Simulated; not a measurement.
# Hf3N2: a relaxation

Aim: relax the cell and atoms of Hf3N2.

Program: an electronic-structure code. Level of theory: DFT LDA, scalar-relativistic, plane waves, PAW. These are calculated values, not measurements.

## Step 1: The system as given

Symmetry: R3m, No. 160, trigonal system. The conventional cell has a = 3.188 Å, b = 3.188 Å, c = 23.896 Å, α = 90.00°, β = 90.00°, γ = 120.00°. Hf (site symmetry 3m) is surrounded by 3 N at 2.26 Å. Around Hf (site symmetry 3m) lie 6 N at 2.28 to 2.32 Å. Hf (site symmetry 3m) has 3 N at 2.24 Å in its first shell of neighbours. N (site symmetry 3m) is surrounded by 6 Hf at 2.26 to 2.28 Å. N (site symmetry 3m) has 6 Hf at 2.24 to 2.32 Å in its first shell of neighbours.

Coordinates:

```
Hf N
1.0
     1.59403    0.92031    7.96528
    -1.59403    0.92031    7.96528
     0.00000   -1.84063    7.96528
Hf N
3 2
Cartesian
  0.0000 0.0000 23.8737
  0.0000 0.0000 18.5650
  0.0000 0.0000 5.3262
  0.0000 0.0000 9.2600
  0.0000 0.0000 12.0077
```

Source of the structure: the Materials Project (structure only).

## Step 2: Quick check of gap, pressure and forces

Contents of input.yaml:

```yaml
crystal:
  lattice:
    - [1.594030058, 0.9203136831, 7.9652816906]
    - [-1.594030058, 0.9203136831, 7.9652816906]
    - [0.0, -1.8406273662, 7.9652816906]
  atoms:
    - { symbol: Hf, position: [0.999074, 0.999074, 0.999074] }
    - { symbol: Hf, position: [0.776915, 0.776915, 0.776915] }
    - { symbol: Hf, position: [0.222894, 0.222894, 0.222894] }
    - { symbol: "N", position: [0.387516, 0.387516, 0.387516] }
    - { symbol: "N", position: [0.502501, 0.502501, 0.502501] }
basis:
  ecutwfc: 420
kpoints:
  mp_grid: { grid: [6, 6, 6] }
hamiltonian:
  xc: lda
scf:
  occupations: { method: gaussian, width: 0.1 }
output:
  forces: true
  stress: true
  eigenvalues: true
```

Launch:

```
$ dft run input.yaml --threads 2 --pin off --max-ram 5120MiB --backend cpu --events-out ev --progress --plain --runs-dir out
```

What it wrote, cut to the lines that bear on the results:

```text
Warning: RAYON_NUM_THREADS=2 ignored (pool sized by the plan → 2); use --threads N
[...]
Pseudopotentials: kind: paw
Pseudopotential: Hf, paw, valence charge 26, recommended cutoff 420 eV (normal), Hf.paw
Pseudopotential: N, paw, valence charge 5, recommended cutoff 420 eV (normal), N.paw
Functional definition: SPW92
[...]
Crystal: 5 atoms, lattice volume = 70.111 Å³
Basis set: ecut = 420 eV, 1383 PW (Γ), FFT grids on a1−a3, a2−a3, a3
Bands: 53, of which v1, the nominal top of the filled ones, is band 44 counted from 1 (43 counted from 0)
Symmetry: 6 space group operations
Space group: R3m (ITA 160), of the structure as read, at distance tolerance 4.1e-5 Å
k-points: 32 of 216 (time reversal used)
[...]
SCF converged after 10 iterations
Free energy (F): -47185.894277 eV
[...]
E sigma→0 (E₀):  -47185.887327 eV
Entropy (-TS):   -0.013899 eV (-2.780 meV/atom)
Fermi energy:    21.114978 eV
[...]
--- Forces (eV/Å), atoms counted from 1 ---
  atom   1  Hf     0.00000000    -0.00000000     0.40238110
  atom   2  Hf     0.00000000     0.00000000     0.04626764
  atom   3  Hf    -0.00000000    -0.00000000    -0.49083822
  atom   4  N      0.00000000     0.00000000    -0.06044232
  atom   5  N      0.00000000     0.00000000     0.10263384
[...]
--- Stress (GPa, compression-positive) ---
      -11.265305       0.000000      -0.000000
        0.000000     -11.265305      -0.000000
       -0.000000      -0.000000     -12.078456
  P = ⅓ Tr σ = -11.5364 GPa (-115.364 kbar)
--- Band table (eV; the first three rows and the last of 32) ---
[...]
```

Run time: 3 s. Hardware: 2 threads of Intel Xeon 6975P-C (Granite Rapids), shared host; peak memory 0.41 GiB.

From the probe: pressure -11.5 GPa, largest force 0.49 eV/Å, gap on this mesh none (metal). With stress or forces this large, a rough relaxation on a coarse mesh goes ahead of the careful one.

[end of part 1 of 3]
